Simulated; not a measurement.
# BW: further runs on the relaxed cell

The task, for BW: compute bands, density of states and charges and compare with the cell as listed.

Program: an electronic-structure code. Level of theory: DFT PBE, scalar-relativistic, plane waves, PAW. These are calculated values, not measurements.

4 further runs of the same task are left out: 1 for a known fault of the program, 3 set aside as unsound or not needed.

## Step 1: The starting structure

Symmetry: I4_1/amd, No. 141, tetragonal system. Conventional cell: a = 3.142 Å, b = 3.142 Å, c = 16.988 Å, α = 90.00°, β = 90.00°, γ = 90.00°. Around B (site symmetry 2mm) lie 2 B at 1.89 Å and 7 W at 2.33 to 2.50 Å. W (site symmetry 2mm) has 7 B at 2.33 to 2.50 Å as nearest neighbours.

As a file:

```cif
data_structure
_symmetry_space_group_name_H-M 'P 1'
_symmetry_Int_Tables_number 1
_cell_length_a 8.7799
_cell_length_b 8.7799
_cell_length_c 8.7799
_cell_angle_alpha 159.382
_cell_angle_beta 159.382
_cell_angle_gamma 29.320
_cell_volume 83.88
loop_
_atom_site_label
_atom_site_type_symbol
_atom_site_fract_x
_atom_site_fract_y
_atom_site_fract_z
_atom_site_occupancy
B1 B 0.34389 0.34389 0.00000 1
B2 B 0.09389 0.59389 0.50000 1
B3 B 0.40611 0.90611 0.50000 1
B4 B 0.65611 0.65611 0.00000 1
W1 W 0.19688 0.19688 0.00000 1
W2 W 0.94688 0.44688 0.50000 1
W3 W 0.55312 0.05312 0.50000 1
W4 W 0.80312 0.80312 0.00000 1
```

It is the result of an earlier relaxation at this level (volume 10.48 Å³/atom; gap on the mesh: none (metal)).

## Step 2: Bands, states and charges

Input file input.yaml:

```yaml
crystal:
  lattice:
    - [-1.5712261296, 1.5712261296, 8.4940913318]
    - [1.5712261296, -1.5712261296, 8.4940913318]
    - [1.5712261296, 1.5712261296, -8.4940913318]
  atoms:
    - { symbol: B, position: [0.3438858973, 0.3438858973, 0.0] }
    - { symbol: B, position: [0.0938858973, 0.5938858973, 0.5] }
    - { symbol: B, position: [0.4061141027, 0.9061141027, 0.5] }
    - { symbol: B, position: [0.6561141027, 0.6561141027, 0.0] }
    - { symbol: W, position: [0.1968768156, 0.1968768156, 0.0] }
    - { symbol: W, position: [0.9468768156, 0.4468768156, 0.5] }
    - { symbol: W, position: [0.5531231844, 0.0531231844, 0.5] }
    - { symbol: W, position: [0.8031231844, 0.8031231844, 0.0] }
basis:
  ecutwfc: 420
kpoints:
  mp_grid: { grid: [16, 16, 16] }
  band_path:
    path:
      - [[0.0, 0.0, 0.0], [0.0, 0.0, 0.5], [0.25, 0.25, 0.25], [0.0, 0.5, 0.0], [0.0, 0.0, 0.0], [0.5, 0.5, -0.5], [0.25855428, 0.74144572, -0.25855428]]
      - [[-0.25855428, 0.25855428, 0.25855428], [0.0, 0.0, 0.0]]
      - [[0.0, 0.0, 0.5], [-0.01710856, 0.01710856, 0.5]]
      - [[0.5, 0.5, -0.01710856], [0.5, 0.5, -0.5]]
    npoints: 14
hamiltonian:
  xc: pbe
scf:
  occupations: { method: gaussian, width: 0.1 }
  n_extra_bands: 20
output:
  forces: true
  stress: true
  eigenvalues: true
  populations: true
  dos: { projected: true, de: 0.02, nscf_kmesh: { grid: [24, 24, 24] } }
  bader: true
  write_density: true
  write_potential: true
  elf: true
  volumetric_format: npy
```

Command:

```console
> dft run input.yaml --threads 2 --pin off --max-ram 5120MiB --backend cpu --events-out ev --progress --plain --runs-dir out
```

Log:

```text
Warning: RAYON_NUM_THREADS=2 ignored (pool sized by the plan → 2); use --threads N
basis.fft_grid_basis auto: the FFT boxes are laid along the combinations [[1, -1, 0], [0, 1, 0], [1, 0, 1]] of the cell's own vectors, 4.444, 8.780 and 3.142 Å long. The dense box has 30×60×24 points. Along the cell's own vectors, as sized, it would have 60×60×60, 5.00 times as many. Of the 16 symmetry operations that the crystal satisfies within crystal.symmetry.tolerance (time reversal apart; of a slab, those that keep its plane) the dense box along the cell's own vectors carries 16, and the one as laid loses 15 of those. basis.fft_grid_basis: typed keeps the cell's own vectors: state it where this run's energies or levels are differenced outside the engine with another run's, or held beside a run that keeps those vectors. Those combinations have planes normal to reciprocal vector 3, as the cell's own vectors have. Each planar average written beside output.write_density, output.write_potential has a row for each plane of the box: 24. The volumetric files lie along those combinations, not along the cell's own vectors: a cube or XSF file states them, and fields.json those of NumPy files.
scf.n_extra_bands = 20 over 34 filled bands (N_el = 68.0): the run solves 54 bands
Engine: dft, aarch64-unknown-linux-gnu
Pseudopotentials: kind: paw
Pseudopotential: B, paw, valence charge 3, recommended cutoff 420 eV (normal), B.paw
Pseudopotential: W, paw, valence charge 14, recommended cutoff 420 eV (normal), W.paw
Functional definition: PBE
  parameter kappa = 0.804
  parameter beta = 0.06672455060314922
  exchange = pbe_x(kappa = kappa, mu = beta*pi^2/3)
  correlation = pbe_c(beta = beta)
Crystal: 8 atoms, lattice volume = 83.879 Å³
Basis set: ecut = 420 eV, 1657 PW (Γ), FFT grids on a1−a2, a2, a1+a3, exchange–correlation on 60×120×48 points (8 copies of the dense FFT grid, shifted against one another)
Bands: 54, of which v1, the nominal top of the filled ones, is band 34 counted from 1 (33 counted from 0)
Symmetry: 16 space group operations
Space group: I41/amd (ITA 141), of the structure as read, at distance tolerance 4.4e-5 Å
k-points: 349 of 4096
Non-local potential: B, projectors of the file, l = 0: 2, l = 1: 2, l = 2: 1
Non-local potential: W, projectors of the file, l = 0: 3, l = 1: 2, l = 2: 2, l = 3: 1
PAW form: soft (Blöchl's): semilocal exchange-correlation on the pseudo side does not see the compensation charge
PAW one-centre angular grid: B, 110 points (default); XC on 64 Gauss nodes
PAW one-centre angular grid: W, 590 points (default); XC on 64 Gauss nodes
Initial density: superposition of atomic densities (neutral atoms: chi_scale 0, normalization atom), corrected by the library's trained network
Initial wavefunctions: pseudopotential atomic-orbital guess
Functional: x = pbe(κ = 0.804, μ = 0.2195149727645171), c = pbe(β = 0.06672455060314922)
SCF iter   1: F=—  HF=-42165.946250 eV  |F-HF|=—  |Δ(HF+E_count)|=         —  Δρ=3.90e-3  dr2=1.32e-2  ethr=1.77e-3  ⟨swp⟩=5.1  Hψ=77852  notcnv=0  defer=526
preconditioner: auto → Kerker (q_TF=auto, 2.635 Å⁻¹)  [metal: Δε(μ)=0.001 eV  Ē_g=10.423 eV  σ=0.100 eV  W_gap=0.01  n_scr=22 (ndim 8)  ℏωp=24.3 eV  f_vac=0.000  D(μ)=2.37/eV (n_scr^D=14)]
SCF iter   2: F=—  HF=-42165.944908 eV  |F-HF|=—  |Δ(HF+E_count)|=   1.34e-3  Δρ=2.28e-3  dr2=4.88e-3  ethr=1.95e-5  ⟨swp⟩=1.0  Hψ=21987  notcnv=0  defer=923
SCF iter   3: F=—  HF=-42165.944106 eV  |F-HF|=—  |Δ(HF+E_count)|=   8.02e-4  Δρ=2.46e-4  dr2=7.23e-5  ethr=7.17e-6  ⟨swp⟩=2.0  Hψ=20502  notcnv=0  defer=923
SCF iter   4: F=—  HF=-42165.944111 eV  |F-HF|=—  |Δ(HF+E_count)|=   4.22e-6  Δρ=5.61e-5  dr2=1.37e-6  ethr=1.06e-7  ⟨swp⟩=2.0  Hψ=20861  notcnv=0  defer=923
iter 5 did not close the SCF: its close was put off for the readings that it lacked (scf_convergence_deferred on its scf_iter line)
SCF iter   5: F=-42165.944111 eV  HF=-42165.944111 eV  |F-HF|=2.91e-8  |Δ(HF+E_count)|=   1.48e-7  Δρ=8.68e-6  dr2=6.05e-8  ethr=2.01e-9  ⟨swp⟩=2.0  Hψ=20440  notcnv=0  defer=923
SCF iter   6: F=-42165.944111 eV  HF=-42165.944111 eV  |F-HF|=9.60e-10  |Δ(HF+E_count)|=   9.97e-9  Δρ=1.24e-6  dr2=1.70e-9  ethr=8.89e-11  ⟨swp⟩=11.2  Hψ=124405  notcnv=0
SCF 1 converged in 6 iterations: F = -42165.944111 eV  dr2 = 1.70e-9
NSCF: frozen V_eff on 130 k-points
NSCF: frozen V_eff on 1063 k-points
SCF converged after 6 iterations
Free energy (F): -42165.944111 eV
Harris-Foulkes:  -42165.944111 eV  (|F-HF|=9.60e-10)
Internal energy: -42165.932381 eV  (E = F + TS)
E sigma→0 (E₀):  -42165.938246 eV
Entropy (-TS):   -0.011730 eV (-1.466 meV/atom)
Fermi energy:    21.537306 eV
--- Per-component energies (eV) ---
  E_band       = -265.014925
  E_kinetic    = 2010.053753
  E_local      = -2603.015474  (includes V_loc(G=0)·N_el)
  E_nonlocal   = 43.844167
  E_hartree    = 956.397514
  E_xc         = -1202.792494
  E_vxc        = -1116.457520  (∫ρ·V_xc dr)
  E_paw        = -34565.049842  (= ΣΔE_a)
  E_vpaw       = -512.234774  (= ΣTr[D̂ρ^β])
  E_aug_tail   = -0.000236  (compensation charges beyond the density's cutoff)
  E_ewald      = -6805.369769
  E_smearing   = -0.011730  (= −TS)
  E_closure    = 0.000000  (closes the sum)
  Σ components = -42165.944111   (vs F -42165.944111, Δ=0.00e0)
--- Forces (eV/Å), atoms counted from 1 ---
  atom   1  B     -0.00000000     0.00000000     0.00042485
  atom   2  B      0.00000000    -0.00000000     0.00042485
  atom   3  B      0.00000000     0.00000000    -0.00042485
  atom   4  B     -0.00000000    -0.00000000    -0.00042485
  atom   5  W      0.00000000     0.00000000    -0.00030935
  atom   6  W     -0.00000000     0.00000000    -0.00030935
  atom   7  W     -0.00000000     0.00000000     0.00030935
  atom   8  W     -0.00000000     0.00000000     0.00030935
  max |Σ_I F_I| component: 1.52e-18 eV/Å
--- Stress (GPa, compression-positive) ---
       -0.010096       0.000000       0.000000
        0.000000      -0.010096       0.000000
        0.000000       0.000000      -0.011469
  P = ⅓ Tr σ = -0.0106 GPa (-0.106 kbar)
--- Band table (eV; the first three rows and the last of 349) ---
  k-point 0: bands = ["-53.0785", "-53.0485", "-53.0100", "-52.9797", "-17.7497", "-17.3902", "-17.3902", "-17.3813", "-17.3779", "-17.3779", "-17.3742", "-17.1179", "-17.1179", "-17.0728", "-17.0728", "-16.9769", "7.4044", "8.6937", "11.3814", "12.5495", "15.6944", "15.9618", "16.0430", "16.7917", "16.7917", "16.9983", "16.9983", "17.4936", "18.0940", "18.4018", "20.4602", "20.4602", "20.8383", "21.5052", "21.6340", "21.6340", "21.6808", "22.1339", "22.5898", "23.5533", "24.3454", "24.3454", "25.2144", "25.2144", "25.3518", "25.3518", "26.7236", "27.1719", "27.7364", "27.8492", "28.9020", "29.1283", "29.1283", "29.4221"]
  k-point 1: bands = ["-53.0761", "-53.0467", "-53.0102", "-52.9805", "-17.7406", "-17.4602", "-17.4236", "-17.3908", "-17.3880", "-17.3719", "-17.3025", "-17.1283", "-17.1135", "-17.0943", "-17.0740", "-16.9778", "7.5403", "8.7719", "11.5394", "12.6727", "15.5279", "15.7675", "16.0971", "16.4224", "16.7967", "16.8090", "16.8853", "17.7246", "18.4955", "18.6866", "19.8625", "20.2316", "20.9111", "20.9436", "21.3338", "21.6498", "21.9914", "22.2691", "22.8154", "23.3666", "23.8900", "24.6059", "25.1949", "25.4463", "25.5351", "25.7457", "26.7657", "27.5119", "27.8290", "28.3093", "28.3711", "29.1490", "29.5190", "29.5387"]
  k-point 2: bands = ["-53.0693", "-53.0416", "-53.0108", "-52.9829", "-17.7153", "-17.5303", "-17.4841", "-17.4154", "-17.3962", "-17.3909", "-17.2472", "-17.1556", "-17.1551", "-17.1049", "-17.0721", "-16.9843", "7.9293", "9.0019", "11.9990", "13.0113", "15.1412", "15.2979", "15.7584", "16.1534", "16.4568", "16.8266", "16.8988", "17.9474", "18.7708", "19.2616", "19.3218", "19.4607", "20.0587", "20.6156", "20.9537", "21.8080", "22.4504", "22.5934", "23.1483", "23.2247", "23.4883", "25.0847", "25.1852", "25.7661", "26.0453", "26.5590", "26.8850", "27.7977", "27.9010", "28.3081", "29.2315", "29.4481", "29.6638", "30.2484"]
  k-point 348: bands = ["-53.0667", "-53.0667", "-52.9917", "-52.9917", "-17.6435", "-17.6435", "-17.4214", "-17.4214", "-17.3323", "-17.3323", "-17.1537", "-17.1537", "-17.0976", "-17.0976", "-17.0514", "-17.0514", "7.9313", "7.9313", "12.1133", "12.1133", "16.1439", "16.1439", "16.2976", "16.2976", "16.7845", "16.7845", "17.0011", "17.0011", "18.1707", "18.1707", "20.6828", "20.6828", "21.0953", "21.0953", "21.3836", "21.3836", "22.4489", "22.4489", "23.1445", "23.1445", "23.6540", "23.6540", "25.4868", "25.4868", "25.9809", "25.9809", "26.8447", "26.8447", "27.5915", "27.5915", "27.7683", "27.7683", "29.7157", "29.7157"]
--- Löwdin populations: 8 sites ---
  site symbol       q [e]
     0      B      3.5463
     1      B      3.5463
     2      B      3.5463
     3      B      3.5463
     4      W     13.3851
     5      W     13.3851
     6      W     13.3851
     7      W     13.3851
  spilling = 0.004036 (of n_electrons = 68.000000)
--- Bader charges: 8 sites ---
  site symbol  charge [e]  shift [e]
     0      B     -0.7642     0.0003
     1      B     -0.7641     0.0003
     2      B     -0.7641     0.0003
     3      B     -0.7642     0.0003
     4      W      0.7642     0.0003
     5      W      0.7642     0.0003
     6      W      0.7641     0.0003
     7      W      0.7642     0.0003
  estimated error of the sums over rays = 9.9e-4 e
```

Wall time 3.1 min (2 threads of Arm Neoverse V2, shared host); peak memory 2.5 GiB.

Site by site:

```csv
atom,Löwdin electrons,Bader charge (e),Bader volume (Å³)
B1,3.55,-0.76,7.9
B2,3.55,-0.76,7.9
B3,3.55,-0.76,7.9
B4,3.55,-0.76,7.9
W5,13.38,+0.76,13.1
W6,13.38,+0.76,13.1
W7,13.38,+0.76,13.1
W8,13.38,+0.76,13.1
```

The Löwdin counts miss 0.27 of the 68 electrons, which the atomic orbitals do not span, so they are no charges.

bands.tsv at the labelled points (eV, zero at the Fermi level; the bands nearest the Fermi level):

| point | band 31 | band 32 | band 33 | band 34 | band 35 | band 36 | band 37 | band 38 |
| --- | --- | --- | --- | --- | --- | --- | --- | --- |
| Γ | -1.08 | -1.08 | -0.70 | -0.03 | 0.10 | 0.10 | 0.14 | 0.60 |
| X | -3.06 | -3.06 | 2.21 | 2.21 | 2.31 | 2.31 | 2.50 | 2.50 |
| P | -3.07 | -3.07 | 2.24 | 2.24 | 2.29 | 2.29 | 2.50 | 2.50 |
| N | -2.87 | -2.03 | -1.49 | -1.18 | -0.25 | 1.14 | 1.23 | 1.56 |
| Γ | -1.08 | -1.08 | -0.70 | -0.03 | 0.10 | 0.10 | 0.14 | 0.60 |
| M | -0.85 | -0.85 | -0.44 | -0.44 | -0.15 | -0.15 | 0.91 | 0.91 |
| S | -2.81 | -1.77 | -1.75 | -1.53 | 0.56 | 0.62 | 1.37 | 1.55 |
| S0 | -2.81 | -1.77 | -1.75 | -1.53 | 0.56 | 0.62 | 1.37 | 1.55 |
| Γ | -1.08 | -1.08 | -0.70 | -0.03 | 0.10 | 0.10 | 0.14 | 0.60 |
| X | -3.06 | -3.06 | 2.21 | 2.21 | 2.31 | 2.31 | 2.50 | 2.50 |
| R | -3.08 | -3.08 | 2.17 | 2.17 | 2.29 | 2.29 | 2.50 | 2.50 |
| G | -3.08 | -3.08 | 2.17 | 2.17 | 2.29 | 2.29 | 2.50 | 2.50 |
| M | -0.85 | -0.85 | -0.44 | -0.44 | -0.15 | -0.15 | 0.91 | 0.91 |

States per cell in windows of 1 eV, from dos.tsv and pdos.tsv (zero at the Fermi level):

```csv
from,to,total,B 2s,B 2p,W 5d
-8,-7,1.79,0.20,0.74,0.64
-7,-6,3.46,0.18,1.48,1.49
-6,-5,4.36,0.16,1.84,2.15
-5,-4,6.63,0.15,2.25,3.96
-4,-3,5.03,0.05,1.02,3.64
-3,-2,2.19,0.03,0.23,1.87
-2,-1,2.08,0.02,0.23,1.78
-1,0,2.52,0.02,0.31,2.13
0,1,3.37,0.05,0.40,2.80
1,2,5.24,0.09,0.58,4.40
2,3,5.53,0.12,0.79,4.44
3,4,2.64,0.31,0.71,1.44
4,5,3.55,0.61,1.01,1.56
5,6,4.58,0.69,1.42,1.67
```

A further 40 or so states lie below the table's range.

Axes a, b and c in the maps are those of this run's conventional cell (a, b, c = 3.142, 3.142, 16.988 Å).

Density in a lattice plane of the grid's cell (edges 3.14 and 16.99 Å, at 0.000 of the third edge), which holds B and W.

Ten even steps from ' ' (0.24 e/Å³) to '@' (4.26 e/Å³):
```
    @@@@@@  
    ..--..  
--..      ..
%%@@      @@
::          
            
  ..      ..
    ..--..  
    @@@@@@  
      ..    
            
    ..  ..  
  ..      ..
            
::          
%%@@      @@
--..      ..
    ..  ..  
            
      ..    
```
Columns run along the first of these edges and rows up along the second, over one cell in 6 and 20 even steps from the bottom left corner. Atoms in the plane (fractional): B at (0.00, 0.34), B at (0.50, 0.09), B at (0.50, 0.41), B at (0.00, 0.66), W at (0.00, 0.20), W at (0.50, 0.95), W at (0.50, 0.55), W at (0.00, 0.80).

ELF in the same plane.

Ten even steps from ' ' (0.01) to '@' (0.66):
```
++::@@  @@::
++====**====
##====++====
  @@::++::@@
==--==**==--
@@@@##++##@@
  **%%++%%**
##++==**==++
==::@@  @@::
**==--==--==
==**@@@@@@**
##@@**  **@@
  **@@##@@**
@@@@**==**@@
==--==**==--
  @@::==::@@
##==++##++==
++%%**  **%%
++##@@@@@@##
**==--==--==
```
Columns run along the first of these edges and rows up along the second, over one cell in 6 and 20 even steps from the bottom left corner. Atoms in the plane (fractional): B at (0.00, 0.34), B at (0.50, 0.09), B at (0.50, 0.41), B at (0.00, 0.66), W at (0.00, 0.20), W at (0.50, 0.95), W at (0.50, 0.55), W at (0.00, 0.80).

Both are smooth fields of the valence electrons: close to the nuclei they are not physical.

Maxima of ELF outside the ion cores: 0.72 on the B–B line, 0.9 Å from B; 0.68 beside B, off the lines to its neighbours, 0.8 Å from B.

## Step 3: Back to the database's cell

Input file input.yaml:

```yaml
crystal:
  lattice:
    - [-1.5575, 1.5575, 8.465]
    - [1.5575, -1.5575, 8.465]
    - [1.5575, 1.5575, -8.465]
  atoms:
    - { symbol: B, position: [0.352, 0.352, 0.0] }
    - { symbol: B, position: [0.102, 0.602, 0.5] }
    - { symbol: B, position: [0.398, 0.898, 0.5] }
    - { symbol: B, position: [0.648, 0.648, 0.0] }
    - { symbol: W, position: [0.197, 0.197, 0.0] }
    - { symbol: W, position: [0.947, 0.447, 0.5] }
    - { symbol: W, position: [0.553, 0.053, 0.5] }
    - { symbol: W, position: [0.803, 0.803, 0.0] }
basis:
  ecutwfc: 420
kpoints:
  mp_grid: { grid: [16, 16, 16] }
hamiltonian:
  xc: pbe
scf:
  occupations: { method: gaussian, width: 0.1 }
output:
  forces: true
  stress: true
  eigenvalues: true
  populations: true
```

Command:

```console
> dft run input.yaml --threads 2 --pin off --max-ram 5120MiB --backend cpu --events-out ev --progress --plain --runs-dir out
```

Log (excerpt; [...] marks lines left out):

```text
Warning: RAYON_NUM_THREADS=2 ignored (pool sized by the plan → 2); use --threads N
[...]
[... 4 set-up lines as earlier in the session ...]
[...]
Crystal: 8 atoms, lattice volume = 82.138 Å³
Basis set: ecut = 420 eV, 1641 PW (Γ), FFT grids on a1+a3, a2+a3, a3, exchange–correlation on 48×48×120 points (8 copies of the dense FFT grid, shifted against one another)
Bands: 42, of which v1, the nominal top of the filled ones, is band 34 counted from 1 (33 counted from 0)
[... 1 set-up line as earlier in the session ...]
Space group: I41/amd (ITA 141), of the structure as read, at distance tolerance 4.3e-5 Å
k-points: 349 of 4096
[...]
  atom   1  B     -0.00000000    -0.00000000    -2.04105575
  atom   2  B      0.00000000     0.00000000    -2.04105575
  atom   3  B      0.00000000     0.00000000     2.04105575
  atom   4  B     -0.00000000     0.00000000     2.04105575
  atom   5  W      0.00000000     0.00000000     0.55172962
  atom   6  W      0.00000000    -0.00000000     0.55172962
  atom   7  W     -0.00000000    -0.00000000    -0.55172962
  atom   8  W     -0.00000000    -0.00000000    -0.55172962
[...]
--- Stress (GPa, compression-positive) ---
        9.243927       0.000000       0.000000
        0.000000       9.243927       0.000000
        0.000000       0.000000      14.652728
  P = ⅓ Tr σ = 11.0469 GPa (110.469 kbar)
--- Band table (eV; the first three rows and the last of 349) ---
[...]
--- Löwdin populations: 8 sites ---
  site symbol       q [e]
     0      B      3.5133
     1      B      3.5133
     2      B      3.5133
     3      B      3.5133
     4      W     13.4158
     5      W     13.4158
     6      W     13.4158
     7      W     13.4158
  spilling = 0.004170 (of n_electrons = 68.000000)
```

It took 31 s on 2 threads of Arm Neoverse V2, shared host; peak memory 0.96 GiB.

By site:

```csv
atom,Löwdin electrons
B1,3.51
B2,3.51
B3,3.51
B4,3.51
W5,13.42
W6,13.42
W7,13.42
W8,13.42
```

The Löwdin counts miss 0.28 of the 68 electrons, which the atomic orbitals do not span, so they are no charges.

## Step 4: The listed cell with its atoms relaxed

input.yaml: that of step 3 with these lines changed.

```diff
@@ -26,2 +26,5 @@
   eigenvalues: true
-  populations: true
+relax:
+  adjacent_minimum: "off"
+  f_tol: 0.01
+  max_steps: 40
```

Command:

```console
> dft run input.yaml --threads 2 --pin off --max-ram 5120MiB --backend cpu --events-out ev --progress --plain --runs-dir out
```

Log (excerpt; [...] marks lines left out):

```text
Warning: output.stress: scf.convergence.dr2_threshold = 1e-7 eV (the SCF's general default) is looser than the 8e-10 eV advised for a printed stress (1e-10 eV for each atom of the cell: 8). What an SCF threshold leaves in a stress goes as its square root, and in the free energy as the [...]
Warning: RAYON_NUM_THREADS=2 ignored (pool sized by the plan → 2); use --threads N
[...]
[... 4 set-up lines as earlier in the session ...]
[...]
Crystal: 8 atoms, lattice volume = 82.138 Å³
Basis set: ecut = 420 eV, 1641 PW (Γ), FFT grids on a1+a3, a2+a3, a3, exchange–correlation on 48×48×120 points (8 copies of the dense FFT grid, shifted against one another)
Bands: 42, of which v1, the nominal top of the filled ones, is band 34 counted from 1 (33 counted from 0)
[... 1 set-up line as earlier in the session ...]
[...]
  atom   8  W     -0.00000000     0.00000000    -0.00303358
[...]
--- Stress (GPa, compression-positive) ---
        8.106910       0.000000       0.000000
        0.000000       8.106910       0.000000
        0.000000       0.000000       6.216798
  P = ⅓ Tr σ = 7.4769 GPa (74.769 kbar)
--- Band table (eV; the first three rows and the last of 349) ---
[...]
--- Relaxed structure (6 steps of the walk, 6 accepted, 0 SCFs on fresh bases) ---
  F+E_penalty+E_count = -42165.90258148 eV   max|allowed force component| = 4.757e-3 eV/Å
  atoms:
    - { symbol: B, position: [0.3439620668942074, 0.3439620668942074, 2.2586397521957052e-33] }
    - { symbol: B, position: [0.09396206689420744, 0.5939620668942074, 0.5] }
    - { symbol: B, position: [0.40603793310579267, 0.9060379331057926, 0.5] }
    - { symbol: B, position: [0.6560379331057926, 0.6560379331057926, 2.0480394673459774e-34] }
    - { symbol: W, position: [0.19696119113259594, 0.19696119113259594, -2.4074124304840448e-33] }
    - { symbol: W, position: [0.9469611911325959, 0.44696119113259597, 0.5] }
    - { symbol: W, position: [0.5530388088674041, 0.053038808867404065, 0.49999999999999994] }
    - { symbol: W, position: [0.8030388088674043, 0.8030388088674043, -4.424538094549328e-34] }
```

Wall time 2.3 min (2 threads of Arm Neoverse V2, shared host); peak memory 1 GiB.

The steps of the relaxation:

| step | energy from step 1 (eV/cell) | largest force component (eV/Å) |
| --- | --- | --- |
| 1 | 0.0000 | 2.0411 |
| 2 | -0.3344 | 1.1704 |
| 3 | -0.4915 | 0.7414 |
| 4 | -0.5301 | 0.1088 |
| 5 | -0.5311 | 0.0048 |
| 6 | -0.5311 | 0.0048 |

Step 1 is the start.

## Step 5: Outcome

| quantity | value |
| --- | --- |
| gap | none (metal) |
| states at the Fermi level | 2.45 per eV per cell |
| Bader charges | B -0.76, W +0.76 e |
| listed cell | 71.6 meV/atom above the relaxed cell, 11.0 GPa, gap none (metal) |
| listed cell, atoms relaxed | 5.2 meV/atom above the relaxed cell, 7.5 GPa, gap none (metal) |

Bands cross the Fermi level: a metal at this level of theory. Of the projected weight within 0.25 eV of the Fermi level, the largest part is W 5d (85 %). Bader charges reach 0.8 e, so charge transfer in this metal is moderate. Spin-orbit coupling is left out, which matters for the bands of W.
